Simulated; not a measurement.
# C3H6BN: one molecule under many settings, part 2 of 2

Gaussian basis; the settings change from run to run.

## 6. B2GP-PLYP/def2-TZVP

Set apart from the defaults: relativity set to scalar.

Input file in.yaml:

```yaml
crystal:
  periodic: [false, false, false]
  atoms:
    - {symbol: B, position_ang: [-1.057787, -0.996863, 2.109915]}
    - {symbol: N, position_ang: [-1.301140, -0.481348, 0.829393]}
    - {symbol: C, position_ang: [-0.377660, -0.023870, -0.045279]}
    - {symbol: C, position_ang: [0.437707, 0.383756, -0.826935]}
    - {symbol: C, position_ang: [1.434314, 0.874269, -1.759838]}
    - {symbol: H, position_ang: [-2.003196, -1.356825, 2.744776]}
    - {symbol: H, position_ang: [0.064508, -1.054134, 2.506915]}
    - {symbol: H, position_ang: [-2.251338, -0.431882, 0.488778]}
    - {symbol: H, position_ang: [1.658467, 0.135424, -2.533706]}
    - {symbol: H, position_ang: [2.366736, 1.106572, -1.239183]}
    - {symbol: H, position_ang: [1.094689, 1.788001, -2.254235]}
basis:
  gaussian: {orbitals: def2-TZVP}
hamiltonian: {xc: {name: B2GP-PLYP}, pseudopotentials: {relativity: scalar}}
```

Started as:

```console
$ dft run in.yaml --threads 2 --pin off --events-out ev --progress --plain --max-ram 4352MiB
```

The program printed, cut to the lines that bear on the results:

```text
Functional definition: B2GP-PLYP
  name "B2GP-PLYP"
  cite "Karton, Tarnopolsky, Lamère, Schatz & Martin, J. Phys. Chem. A 112, 12868 (2008) doi:10.1021/jp801805p"
  cite "Becke, Phys. Rev. A 38, 3098 (1988) doi:10.1103/PhysRevA.38.3098"
  cite "Lee, Yang & Parr, Phys. Rev. B 37, 785 (1988) doi:10.1103/PhysRevB.37.785"
[...]
1282 factors; integrals over basis functions are off by at most 1.1e-3 eV
[...]
mean field -5363.20267663 eV, -197.0940630568 hartree, gradient 7.1e-6 eV, S^2 0.000000; 0 other end points of the search recorded, 0 dependent functions left out
5 core orbitals not correlated: weight in the atoms' cores, before any rotation towards them, 1.000 or more for the frozen orbitals, at most 0.000 for the correlated occupied ones
reference -5363.20281438 eV, -197.0940681190 hartree; 13, 13 occupied and 173, 173 virtual orbitals, 1282 factors
second order -24.13504739 eV of doubles, -0.00000000 eV of singles
Total energy: -5371.89143144 eV, -197.4133689066 hartree
Relativity: scalar
```

It took 9.5 s on 2 threads of Arm Neoverse N1, shared host; peak memory 0.41 GiB.

## 7. B97M-V/cc-pVDZ

Options: finite nuclei.

in.yaml: that of step 6 with these lines changed.

```diff
@@ -15,3 +15,4 @@
 basis:
-  gaussian: {orbitals: def2-TZVP}
-hamiltonian: {xc: {name: B2GP-PLYP}, pseudopotentials: {relativity: scalar}}
+  gaussian: {orbitals: cc-pVDZ, nuclear_model: gaussian}
+hamiltonian: {xc: {name: B97M-V}}
+output: {forces: true}
```

The command is unchanged.

The program printed, cut to the lines that bear on the results:

```text
Functional definition: B97M-V
  name "B97M-V"
  cite "Mardirossian & Head-Gordon, J. Chem. Phys. 142, 074111 (2015) doi:10.1063/1.4907719"
  cite "Becke, J. Chem. Phys. 107, 8554 (1997) doi:10.1063/1.475007"
  cite "Vydrov & Van Voorhis, J. Chem. Phys. 133, 244103 (2010) doi:10.1063/1.3521275"
  # Of w^i u^j: cxij and so on, Table III.
[...]
  gx(w, u) = cx00 + cx01*u + cx02*u^2 + (cx10 + cx11*u)*w
  gss(w, u) = css00 + css02*u^2 + css10*w + (css32*w^3 + css42*w^4)*u^2
  gos(w, u) = cos00 + cos01*u + cos03*u^3 + cos10*w + cos32*w^3*u^2
[...]
      + integral(e_c_pw_mod_opposite_spin*gos(b97_w_opposite, b97_u_opposite)) + vv10(b, c)
1240 factors; their error is unknown
[...]
mean field -5374.18810756 eV, -197.4977701973 hartree, gradient 7.7e-6 eV, S^2 0.000000; 0 other end points of the search recorded, 0 dependent functions left out
[...]
Atom 1 at    -1.301140    -0.481348     0.829393 Å, force     0.034458    -0.021136     0.050985 eV/Å
Atom 2 at    -0.377660    -0.023870    -0.045279 Å, force    -0.637111    -0.297801     0.561749 eV/Å
Atom 3 at     0.437707     0.383756    -0.826935 Å, force     0.715996     0.359180    -0.683528 eV/Å
Atom 4 at     1.434314     0.874269    -1.759838 Å, force    -0.198790    -0.095406     0.190958 eV/Å
Atom 5 at    -2.003196    -1.356825     2.744776 Å, force    -0.139543    -0.051800     0.091393 eV/Å
Atom 6 at     0.064508    -1.054134     2.506915 Å, force     0.156691    -0.004793     0.047485 eV/Å
Atom 7 at    -2.251338    -0.431882     0.488778 Å, force    -0.073873     0.014414    -0.047906 eV/Å
Atom 8 at     1.658467     0.135424    -2.533706 Å, force     0.055791    -0.053275    -0.106846 eV/Å
Atom 9 at     2.366736     1.106572    -1.239183 Å, force     0.113659     0.035747     0.015568 eV/Å
Atom 10 at     1.094689     1.788001    -2.254235 Å, force     0.001074     0.098993    -0.077147 eV/Å
Dipole moment:    -0.095254     0.127700    -0.318002 e Å
```

Run time: 12 s. Hardware: 2 threads of Arm Neoverse N1, shared host.

Largest force 1.053 eV/Å, dipole 1.71 D.

## 8. PBE/6-31G

Set apart from the defaults: D3(BJ) dispersion.

in.yaml: that of step 7 with these lines changed.

```diff
@@ -15,4 +15,3 @@
 basis:
-  gaussian: {orbitals: cc-pVDZ, nuclear_model: gaussian}
-hamiltonian: {xc: {name: B97M-V}}
-output: {forces: true}
+  gaussian: {orbitals: 6-31G}
+hamiltonian: {xc: {name: PBE}, dispersion: d3bj}
```

Launched as before.

The program printed:

```text
Functional definition: PBE
  name "PBE"
  cite "Perdew, Burke & Ernzerhof, Phys. Rev. Lett. 77, 3865 (1996) doi:10.1103/PhysRevLett.77.3865"
  parent pbe
  parameter kappa = 0.804
  parameter beta = 0.06672455060314922
  exchange = pbe_x(kappa = kappa, mu = beta*pi^2/3)
  correlation = pbe_c(beta = beta)
831 factors; integrals over basis functions are off by at most 2.4e-4 eV
mean field evaluation 1: about -5357.2590 eV, gradient 5.6e1 eV
mean field evaluation 2: about -5346.4102 eV, gradient 8.4e1 eV
mean field evaluation 4: about -5365.0793 eV, gradient 7.4e0 eV
mean field evaluation 8: about -5365.1903 eV, gradient 2.3e-1 eV
mean field -5365.19047230 eV, -197.1671132001 hartree, gradient 6.4e-5 eV, S^2 0.000000; 0 other end points of the search recorded, 0 dependent functions left out
reference -5365.19050010 eV, -197.1671142218 hartree; 18, 18 occupied and 39, 39 virtual orbitals, 831 factors
Total energy: -5365.37362791 eV, -197.1738440447 hartree
```

Run time: 1.3 s. Hardware: 2 threads of Arm Neoverse N1, shared host.

## 9. RPBE/def2-mTZVPP

Options: density fitting with def2-universal-jkfit, D3(BJ) with three-body dispersion.

in.yaml: that of step 8 with these lines changed.

```diff
@@ -15,3 +15,3 @@
 basis:
-  gaussian: {orbitals: 6-31G}
-hamiltonian: {xc: {name: PBE}, dispersion: d3bj}
+  gaussian: {orbitals: def2-mTZVPP, fitting: {mean_field: def2-universal-jkfit}}
+hamiltonian: {xc: {name: RPBE}, dispersion: d3bjatm}
```

Launched as before.

The program printed:

```text
Functional definition: RPBE
  name "RPBE"
  cite "Hammer, Hansen & Nørskov, Phys. Rev. B 59, 7413 (1999) doi:10.1103/PhysRevB.59.7413"
  cite "Perdew, Burke & Ernzerhof, Phys. Rev. Lett. 77, 3865 (1996) doi:10.1103/PhysRevLett.77.3865"
  parameter kappa = 0.804
  parameter beta = 0.06672455060314922
  exchange = rpbe_x(kappa = kappa, mu = beta*pi^2/3)
  correlation = pbe_c(beta = beta)
485 factors; integrals over basis functions are off by at most 4.0e-1 eV
mean field evaluation 1: about -5363.8728 eV, gradient 7.2e1 eV
mean field evaluation 2: about -5343.0011 eV, gradient 1.1e2 eV
mean field evaluation 4: about -5375.8111 eV, gradient 9.4e0 eV
mean field evaluation 8: about -5376.0230 eV, gradient 1.0e-1 eV
mean field evaluation 16: about -5376.0210 eV, gradient 7.1e-5 eV
mean field -5376.02099321 eV, -197.5651275026 hartree, gradient 7.1e-5 eV, S^2 0.000000; 0 other end points of the search recorded, 0 dependent functions left out
reference -5376.02104080 eV, -197.5651292515 hartree; 18, 18 occupied and 112, 112 virtual orbitals, 485 factors
Total energy: -5376.97327019 eV, -197.6001230362 hartree
```

It took 2.2 s on 2 threads of Arm Neoverse N1, shared host.

## 10. BHLYP/def2-TZVPD

This run has charge -1, multiplicity 2, atoms shaken by 0.15 Å, D3(BJ) with three-body dispersion, high accuracy.

Input file in.yaml:

```yaml
crystal:
  periodic: [false, false, false]
  atoms:
    - {symbol: B, position_ang: [-1.080593, -0.837874, 2.031432]}
    - {symbol: N, position_ang: [-1.306490, -0.485033, 0.774579]}
    - {symbol: C, position_ang: [-0.398861, -0.267615, -0.362427]}
    - {symbol: C, position_ang: [0.353192, 0.402000, -0.930312]}
    - {symbol: C, position_ang: [1.676491, 0.838240, -1.965688]}
    - {symbol: H, position_ang: [-1.921977, -1.590769, 2.948055]}
    - {symbol: H, position_ang: [0.116670, -1.228433, 2.371261]}
    - {symbol: H, position_ang: [-2.519206, -0.724990, 0.518970]}
    - {symbol: H, position_ang: [1.689296, 0.166840, -2.734512]}
    - {symbol: H, position_ang: [2.411445, 1.015574, -1.381957]}
    - {symbol: H, position_ang: [1.066626, 1.700043, -2.447184]}
basis:
  gaussian: {orbitals: def2-TZVPD}
total_charge: -1
magnetization: {spin_polarized: true, initial_magnetization: 1}
hamiltonian: {xc: {name: BHLYP}, dispersion: d3bjatm}
accuracy: high
output: {forces: true}
```

Launched as before.

The program printed, cut to the lines that bear on the results:

```text
Functional definition: BHLYP
  name "BHLYP"
  cite "Becke, J. Chem. Phys. 98, 1372 (1993) doi:10.1063/1.464304"
  cite "Becke, Phys. Rev. A 38, 3098 (1988) doi:10.1103/PhysRevA.38.3098"
  cite "Lee, Yang & Parr, Phys. Rev. B 37, 785 (1988) doi:10.1103/PhysRevB.37.785"
[...]
3973 factors; integrals over basis functions are off by at most 5.3e-9 eV
[...]
mean field -5367.28275583 eV, -197.2440032019 hartree, gradient 6.8e-8 eV, S^2 0.754098; 4 other end points of the search recorded, 0 dependent functions left out
[...]
reference -5367.28278246 eV, -197.2440041806 hartree; 19, 18 occupied and 220, 221 virtual orbitals, 3973 factors
Total energy: -5367.53006684 eV, -197.2530917139 hartree
Atom 0 at    -1.080593    -0.837874     2.031432 Å, force     2.213488    -4.319238     4.933677 eV/Å
Atom 1 at    -1.306490    -0.485033     0.774579 Å, force    -3.955471     0.109714    -5.851355 eV/Å
Atom 2 at    -0.398861    -0.267615    -0.362427 Å, force    -6.148535    -3.570274     6.647892 eV/Å
Atom 3 at     0.353192     0.402000    -0.930312 Å, force     7.486072     3.920453    -5.637709 eV/Å
Atom 4 at     1.676491     0.838240    -1.965688 Å, force   -11.534401     1.108595    -0.700359 eV/Å
Atom 5 at    -1.921977    -1.590769     2.948055 Å, force     1.060887     2.147414    -2.069402 eV/Å
Atom 6 at     0.116670    -1.228433     2.371261 Å, force    -1.422896     1.119229    -0.313174 eV/Å
Atom 7 at    -2.519206    -0.724990     0.518970 Å, force     4.206644     1.108277     0.144553 eV/Å
Atom 8 at     1.689296     0.166840    -2.734512 Å, force     0.812474    -2.212471    -1.408350 eV/Å
Atom 9 at     2.411445     1.015574    -1.381957 Å, force     5.038054     1.364165     3.271726 eV/Å
Atom 10 at     1.066626     1.700043    -2.447184 Å, force     2.243684    -0.775866     0.982500 eV/Å
Dipole moment:     0.880541     0.284711    -1.055761 e Å
```

It took 3 min on 2 threads of Arm Neoverse N1, shared host; peak memory 1.8 GiB.

Largest force 11.609 eV/Å, ⟨S²⟩ 0.754.

## 11. All runs side by side

```tsv
level	charge	multiplicity	geometry	functions	energy (eV)	time
BLYP/6-31G*	0	1	relaxed	87	-5371.645	3.5 s
revPBE/6-31++G**	1	2	scaled	131	-5360.544	22 s
B2GP-PLYP/pcseg-2	0	1	relaxed, point charge	234	-5369.802	3.5 min
BLYP/STO-3G	0	1	relaxed	31	-5303.688	0.5 s
B2GP-PLYP/def2-TZVP	0	1	relaxed	191	-5371.891	9.5 s
B97M-V/cc-pVDZ	0	1	relaxed	100	-5374.188	12 s
PBE/6-31G	0	1	relaxed	57	-5365.374	1.3 s
RPBE/def2-mTZVPP	0	1	relaxed	130	-5376.973	2.2 s
BHLYP/def2-TZVPD	-1	2	shaken	239	-5367.530	3 min
```

## 12. What came out

This closing draws on all 2 parts.

| quantity | value |
| --- | --- |
| runs | 9 |
| quickest | BLYP/STO-3G, 0.5 s |
| slowest | B2GP-PLYP/pcseg-2, 3.5 min |
| spread of total energies, same state and geometry | 73.3 eV |
| dipole, same state and geometry | 1.71 to 1.81 D |

**Reading.** B2GP-PLYP/pcseg-2 took 419 times as long as BLYP/STO-3G. The jobs differ in tasks and options as well as level. Total energies at one charge and spin differ by 73 eV between levels, so only differences within one level mean anything. At the PBE0-D4/def2-TZVP geometry and in the same state, runs without warnings or point charges leave forces up to 1.38 eV/Å (BLYP/6-31G*).
